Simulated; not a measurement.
# CaSe: what the smearing changes

How much do the results for CaSe depend on the smearing?

Program: an electronic-structure code. Level of theory: DFT, LDA, all-electron LAPW, scalar-relativistic. These are calculated values, not measurements.

1 further run of the same task is left out (it didn't finish).

## Step 1: The structure to begin with

The structure is cubic, space group Fm-3m (No. 225). Conventional cell: a = 5.940 Å, b = 5.940 Å, c = 5.940 Å, α = 90.00°, β = 90.00°, γ = 90.00°. Ca (site symmetry m-3m) has 6 Se at 2.97 Å as nearest neighbours. Se (site symmetry m-3m) has 6 Ca at 2.97 Å as nearest neighbours.

As a file:

```xyz
2
Lattice="0.0000 2.9702 2.9702 2.9702 0.0000 2.9702 2.9702 2.9702 0.0000" Properties=species:S:1:pos:R:3 pbc="T T T"
Ca    0.0000    0.0000    0.0000
Se    2.9702    2.9702    2.9702
```

Structure from a Materials Project entry, not relaxed further.

Atoms are numbered in the order of the input: Ca1, Se2.

## Step 2: With Gaussian smearing of 0.05 eV

Contents of input.yaml:

```yaml
crystal:
  lattice:
    - [0.0, 2.9702381052, 2.9702381052]
    - [2.9702381052, 0.0, 2.9702381052]
    - [2.9702381052, 2.9702381052, 0.0]
  atoms:
    - { symbol: Ca, position: [0.0, 0.0, 0.0] }
    - { symbol: Se, position: [0.5, 0.5, 0.5] }
kpoints:
  mp_grid: { grid: [9, 9, 9] }
scf:
  occupations: { method: gaussian, width: 0.05 }
hamiltonian:
  xc: lda
  pseudopotentials: { kind: all_electron, lapw: { basis_error: 0.00025 } }
output:
  forces: true
  stress: true
  eigenvalues: true
```

Started as:

```
$ dft run input.yaml --threads 1 --pin off --max-ram 2048MiB --backend cpu --events-out ev --progress --plain --runs-dir out
```

Standard output, shortened:

```text
LAPW: plane waves up to 7.231 Å⁻¹, error target 2.5e-4 eV per atom; small_component_spin mean_spin; Ca in spheres of 1.469 Å, 16 of its electrons in bands, Dirac shells []; Se in spheres of 1.502 Å, 24 of its electrons in bands, Dirac shells []
[...]
Pseudopotentials: kind: all_electron
Pseudopotential: Ca, LAPW, valence charge 16, Koelling and Harmon's equation, gaussian nucleus
Pseudopotential: Se, LAPW, valence charge 24, Koelling and Harmon's equation, gaussian nucleus
Functional definition: SPW92
[...]
Crystal: 2 atoms, lattice volume = 52.409 Å³
Basis set: ecut = 199.19181531403285 eV, 331 PW (Γ), exchange–correlation at level 2
Bands: 24, of which v1, the nominal top of the filled ones, is band 20 counted from 1 (19 counted from 0)
Symmetry: 48 space group operations
Space group: Fm-3m (ITA 225), of the structure as read, at distance tolerance 3.7e-5 Å
k-points: 35 of 729
[...]
SCF iter   1: F=—  HF=-84514.611178 eV  |F-HF|=—  |Δ(HF+E_count)|=         —  Δρ=2.16e-2  dr2=4.91e-1  ethr=1.23e-3  ⟨swp⟩=2.1  Hψ=5239  notcnv=0
[...]
SCF iter   7: F=-84514.452939 eV  HF=-84514.452939 eV  |F-HF|=5.09e-10  |Δ(HF+E_count)|=   6.70e-8  Δρ=1.34e-6  dr2=4.81e-10  ethr=2.45e-10  ⟨swp⟩=2.9  Hψ=2645  notcnv=0
[...]
SCF converged after 7 iterations
Free energy (F): -84514.452939 eV
[...]
E sigma→0 (E₀):  -84514.452939 eV
Fermi energy:    8.143760 eV
[...]
--- Forces (eV/Å), atoms counted from 1 ---
  atom   1  Ca    -0.00000000     0.00000000    -0.00000000
  atom   2  Se     0.00000000    -0.00000000    -0.00000000
[...]
--- Stress (GPa, compression-positive) ---
       -3.734575       0.000000      -0.000000
        0.000000      -3.734575       0.000000
       -0.000000       0.000000      -3.734575
  P = ⅓ Tr σ = -3.7346 GPa (-37.346 kbar)
--- Band table (eV; the first three rows and the last of 35) ---
  k-point 0: bands = ["-319.7175", "-319.7175", "-319.7175", "-198.0592", "-138.0959", "-138.0959", "-138.0959", "-38.8602", "-38.8602", "-38.8547", "-38.8547", "-38.8547", "-32.2316", "-13.4609", "-13.4609", "-13.4609", "-4.6537", "7.1715", "7.1715", "7.1715", "10.1899", "10.7326", [...]
[...]
```

It took 7.3 s on 1 thread of Arm Neoverse V1, shared host; peak memory 0.33 GiB.

In short: pressure -3.73 GPa; gap on the k mesh 1.95 eV (an odd mesh misses the zone boundary).

## Step 3: With Fermi–Dirac smearing of 0.15 eV

input.yaml, as its differences from that of step 2:

```diff
@@ -11,3 +11,3 @@
 scf:
-  occupations: { method: gaussian, width: 0.05 }
+  occupations: { method: fermi_dirac, width: 0.15 }
 hamiltonian:
```

Started as:

```
$ dft run input.yaml --threads 1 --pin off --max-ram 2048MiB --backend cpu --events-out ev --progress --plain --runs-dir out
```

Standard output, shortened:

```text
LAPW: plane waves up to 7.231 Å⁻¹, error target 2.5e-4 eV per atom; small_component_spin mean_spin; Ca in spheres of 1.469 Å, 16 of its electrons in bands, Dirac shells []; Se in spheres of 1.502 Å, 24 of its electrons in bands, Dirac shells []
[...]
Pseudopotentials: kind: all_electron
Pseudopotential: Ca, LAPW, valence charge 16, Koelling and Harmon's equation, gaussian nucleus
Pseudopotential: Se, LAPW, valence charge 24, Koelling and Harmon's equation, gaussian nucleus
Functional definition: SPW92
[...]
Crystal: 2 atoms, lattice volume = 52.409 Å³
Basis set: ecut = 199.19181531403285 eV, 331 PW (Γ), exchange–correlation at level 2
Bands: 24, of which v1, the nominal top of the filled ones, is band 20 counted from 1 (19 counted from 0)
Symmetry: 48 space group operations
Space group: Fm-3m (ITA 225), of the structure as read, at distance tolerance 3.7e-5 Å
k-points: 35 of 729
[...]
SCF iter   1: F=—  HF=-84514.611181 eV  |F-HF|=—  |Δ(HF+E_count)|=         —  Δρ=2.16e-2  dr2=4.91e-1  ethr=1.23e-3  ⟨swp⟩=2.1  Hψ=5239  notcnv=0
[...]
SCF iter   7: F=-84514.452956 eV  HF=-84514.452956 eV  |F-HF|=5.38e-10  |Δ(HF+E_count)|=   6.71e-8  Δρ=1.33e-6  dr2=4.80e-10  ethr=2.46e-10  ⟨swp⟩=2.9  Hψ=2653  notcnv=0
[...]
SCF converged after 7 iterations
Free energy (F): -84514.452956 eV
[...]
E sigma→0 (E₀):  -84514.452882 eV
Entropy (-TS):   -0.000146 eV (-0.073 meV/atom)
Fermi energy:    8.172856 eV
[...]
--- Forces (eV/Å), atoms counted from 1 ---
  atom   1  Ca     0.00000000    -0.00000000     0.00000000
  atom   2  Se     0.00000000    -0.00000000     0.00000000
[...]
--- Stress (GPa, compression-positive) ---
       -3.734826      -0.000000       0.000000
       -0.000000      -3.734826       0.000000
        0.000000       0.000000      -3.734826
  P = ⅓ Tr σ = -3.7348 GPa (-37.348 kbar)
--- Band table (eV; the first three rows and the last of 35) ---
[... band rows left out ...]
[...]
```

Wall time 7.5 s (1 thread of Arm Neoverse V1, shared host); peak memory 0.32 GiB.

Result: pressure -3.73 GPa; gap on the k mesh 1.95 eV (an odd mesh misses the zone boundary).

## Step 4: With Gaussian smearing of 0.2 eV

input.yaml, as its differences from that of step 3:

```diff
@@ -11,3 +11,3 @@
 scf:
-  occupations: { method: fermi_dirac, width: 0.15 }
+  occupations: { method: gaussian, width: 0.2 }
 hamiltonian:
```

Started as:

```
$ dft run input.yaml --threads 1 --pin off --max-ram 2048MiB --backend cpu --events-out ev --progress --plain --runs-dir out
```

Standard output, shortened:

```text
LAPW: plane waves up to 7.231 Å⁻¹, error target 2.5e-4 eV per atom; small_component_spin mean_spin; Ca in spheres of 1.469 Å, 16 of its electrons in bands, Dirac shells []; Se in spheres of 1.502 Å, 24 of its electrons in bands, Dirac shells []
[...]
Pseudopotentials: kind: all_electron
Pseudopotential: Ca, LAPW, valence charge 16, Koelling and Harmon's equation, gaussian nucleus
Pseudopotential: Se, LAPW, valence charge 24, Koelling and Harmon's equation, gaussian nucleus
Functional definition: SPW92
[...]
Crystal: 2 atoms, lattice volume = 52.409 Å³
Basis set: ecut = 199.19181531403285 eV, 331 PW (Γ), exchange–correlation at level 2
Bands: 24, of which v1, the nominal top of the filled ones, is band 20 counted from 1 (19 counted from 0)
Symmetry: 48 space group operations
Space group: Fm-3m (ITA 225), of the structure as read, at distance tolerance 3.7e-5 Å
k-points: 35 of 729
[...]
SCF iter   1: F=—  HF=-84514.611178 eV  |F-HF|=—  |Δ(HF+E_count)|=         —  Δρ=2.16e-2  dr2=4.91e-1  ethr=1.23e-3  ⟨swp⟩=2.1  Hψ=5239  notcnv=0
[...]
SCF iter   7: F=-84514.452939 eV  HF=-84514.452939 eV  |F-HF|=6.26e-10  |Δ(HF+E_count)|=   6.71e-8  Δρ=1.33e-6  dr2=4.80e-10  ethr=2.45e-10  ⟨swp⟩=2.9  Hψ=2646  notcnv=0
[...]
SCF converged after 7 iterations
Free energy (F): -84514.452939 eV
[...]
E sigma→0 (E₀):  -84514.452939 eV
Fermi energy:    8.137224 eV
[...]
--- Forces (eV/Å), atoms counted from 1 ---
  atom   1  Ca    -0.00000000     0.00000000    -0.00000000
  atom   2  Se     0.00000000    -0.00000000     0.00000000
[...]
--- Stress (GPa, compression-positive) ---
       -3.734575      -0.000000      -0.000000
       -0.000000      -3.734575      -0.000000
       -0.000000      -0.000000      -3.734575
  P = ⅓ Tr σ = -3.7346 GPa (-37.346 kbar)
--- Band table (eV; the first three rows and the last of 35) ---
[... band rows left out ...]
[...]
```

Wall time 7.5 s (1 thread of Arm Neoverse V1, shared host); peak memory 0.33 GiB.

In short: pressure -3.73 GPa; gap on the k mesh 1.95 eV (an odd mesh misses the zone boundary).

## Step 5: With cold smearing of 0.15 eV

input.yaml, as its differences from that of step 4:

```diff
@@ -11,3 +11,3 @@
 scf:
-  occupations: { method: gaussian, width: 0.2 }
+  occupations: { method: cold, width: 0.15 }
 hamiltonian:
```

Started as:

```
$ dft run input.yaml --threads 1 --pin off --max-ram 2048MiB --backend cpu --events-out ev --progress --plain --runs-dir out
```

Standard output, shortened:

```text
LAPW: plane waves up to 7.231 Å⁻¹, error target 2.5e-4 eV per atom; small_component_spin mean_spin; Ca in spheres of 1.469 Å, 16 of its electrons in bands, Dirac shells []; Se in spheres of 1.502 Å, 24 of its electrons in bands, Dirac shells []
[...]
Pseudopotentials: kind: all_electron
Pseudopotential: Ca, LAPW, valence charge 16, Koelling and Harmon's equation, gaussian nucleus
Pseudopotential: Se, LAPW, valence charge 24, Koelling and Harmon's equation, gaussian nucleus
Functional definition: SPW92
[...]
Crystal: 2 atoms, lattice volume = 52.409 Å³
Basis set: ecut = 199.19181531403285 eV, 331 PW (Γ), exchange–correlation at level 2
Bands: 24, of which v1, the nominal top of the filled ones, is band 20 counted from 1 (19 counted from 0)
Symmetry: 48 space group operations
Space group: Fm-3m (ITA 225), of the structure as read, at distance tolerance 3.7e-5 Å
k-points: 35 of 729
[...]
Free energy (F): -84514.452939 eV
[...]
E sigma→0 (E₀):  -84514.452939 eV
Fermi energy:    8.244932 eV
Step filling:    the computed levels leave a gap of 1.9455 eV = 13.0 smearing widths at the electron count; against every level under it full and every level over it empty, smearing changes F+E_penalty+E_count by +7.65e-22 meV and its σ→0 estimate by -1.79e-19 meV
[...]
--- Forces (eV/Å), atoms counted from 1 ---
  atom   1  Ca    -0.00000000     0.00000000     0.00000000
  atom   2  Se     0.00000000     0.00000000     0.00000000
[...]
--- Stress (GPa, compression-positive) ---
       -3.734575       0.000000      -0.000000
        0.000000      -3.734575       0.000000
       -0.000000       0.000000      -3.734575
  P = ⅓ Tr σ = -3.7346 GPa (-37.346 kbar)
--- Band table (eV; the first three rows and the last of 35) ---
[... band rows left out ...]
[...]
```

It took 7.5 s on 1 thread of Arm Neoverse V1, shared host; peak memory 0.33 GiB.

Result: pressure -3.73 GPa; gap on the k mesh 1.95 eV (an odd mesh misses the zone boundary).

## Step 6: With tetrahedron filling

input.yaml, as its differences from that of step 5:

```diff
@@ -11,3 +11,3 @@
 scf:
-  occupations: { method: cold, width: 0.15 }
+  occupations: { method: tetrahedron }
 hamiltonian:
```

Started as:

```
$ dft run input.yaml --threads 1 --pin off --max-ram 2048MiB --backend cpu --events-out ev --progress --plain --runs-dir out
```

Standard output, shortened:

```text
Warning: output.forces, output.stress, relax.cell or npt_langevin: where a Kohn–Sham band that disperses or a degenerate level is filled in part under the method tetrahedron, the forces or the stress that this run publishes need not agree with its energy (scf.occupations.method in the [...]
LAPW: plane waves up to 7.231 Å⁻¹, error target 2.5e-4 eV per atom; small_component_spin mean_spin; Ca in spheres of 1.469 Å, 16 of its electrons in bands, Dirac shells []; Se in spheres of 1.502 Å, 24 of its electrons in bands, Dirac shells []
[...]
Pseudopotentials: kind: all_electron
Pseudopotential: Ca, LAPW, valence charge 16, Koelling and Harmon's equation, gaussian nucleus
Pseudopotential: Se, LAPW, valence charge 24, Koelling and Harmon's equation, gaussian nucleus
Functional definition: SPW92
[...]
davidson cushion auto → on  (no smearing: the cushion is to keep the highest requested band from converging to the state above it; pin scf.eigensolver.cushion to override)
Crystal: 2 atoms, lattice volume = 52.409 Å³
[...]
k-points: 35 of 729
[...]
SCF iter   1: F=—  HF=-84514.611178 eV  |F-HF|=—  |Δ(HF+E_count)|=         —  Δρ=2.16e-2  dr2=4.91e-1  ethr=1.23e-3  ⟨swp⟩=2.1  Hψ=5239  notcnv=0
[...]
SCF iter   7: F=-84514.452939 eV  HF=-84514.452939 eV  |F-HF|=6.26e-10  |Δ(HF+E_count)|=   6.73e-8  Δρ=1.34e-6  dr2=4.81e-10  ethr=2.44e-10  ⟨swp⟩=3.0  Hψ=2928  notcnv=0
[...]
SCF converged after 7 iterations
Stability not checked: this state was not tested for a lower state beside it, because cold or Methfessel-Paxton smearing, or corrected tetrahedra, fill the levels in a way that the test cannot read (fill_not_monotonic; see scf.lower_state_search)
Free energy (F): -84514.452939 eV
[...]
E sigma→0 (E₀):  -84514.452939 eV
Fermi energy:    7.171475 eV
[...]
--- Forces (eV/Å), atoms counted from 1 ---
  atom   1  Ca    -0.00000000    -0.00000000    -0.00000000
  atom   2  Se     0.00000000    -0.00000000     0.00000000
[...]
--- Stress (GPa, compression-positive) ---
       -3.734575      -0.000000      -0.000000
       -0.000000      -3.734575      -0.000000
       -0.000000      -0.000000      -3.734575
  P = ⅓ Tr σ = -3.7346 GPa (-37.346 kbar)
--- Band table (eV; the first three rows and the last of 35) ---
[... band rows left out ...]
[...]
```

Run time: 7 s. Hardware: 1 thread of Arm Neoverse V1, shared host; peak memory 0.32 GiB.

## Step 7: All runs together

| smearing | energy from the first row (meV/atom) | gap on the k mesh (eV) | SCF cycles, all passes | time |
| --- | --- | --- | --- | --- |
| Gaussian smearing of 0.05 eV | 0.00 | 1.95 | 7 | 7.3 s |
| Fermi–Dirac smearing of 0.15 eV | 0.03 | 1.95 | 7 | 7.5 s |
| Gaussian smearing of 0.2 eV | 0.00 | 1.95 | 7 | 7.5 s |
| cold smearing of 0.15 eV | 0.00 | 1.95 | 7 | 7.5 s |
| tetrahedron filling | 0.00 | – | 7 | 7 s |

Energies are those extrapolated to zero smearing.

## Step 8: Results

| quantity | value |
| --- | --- |
| largest change of energy from «Gaussian smearing of 0.05 eV» (zero smearing) | 0.0 meV/atom (Fermi–Dirac smearing of 0.15 eV) |
| pressure, in all runs (LAPW) | -3.73 GPa |
| gap, in all runs (LAPW) | 1.95 eV |

Across the runs the energy spans 0.0 meV/atom. 

These are semilocal Kohn-Sham gaps, which aren't the measured quantity. Such gaps usually fall short of the measured ones.
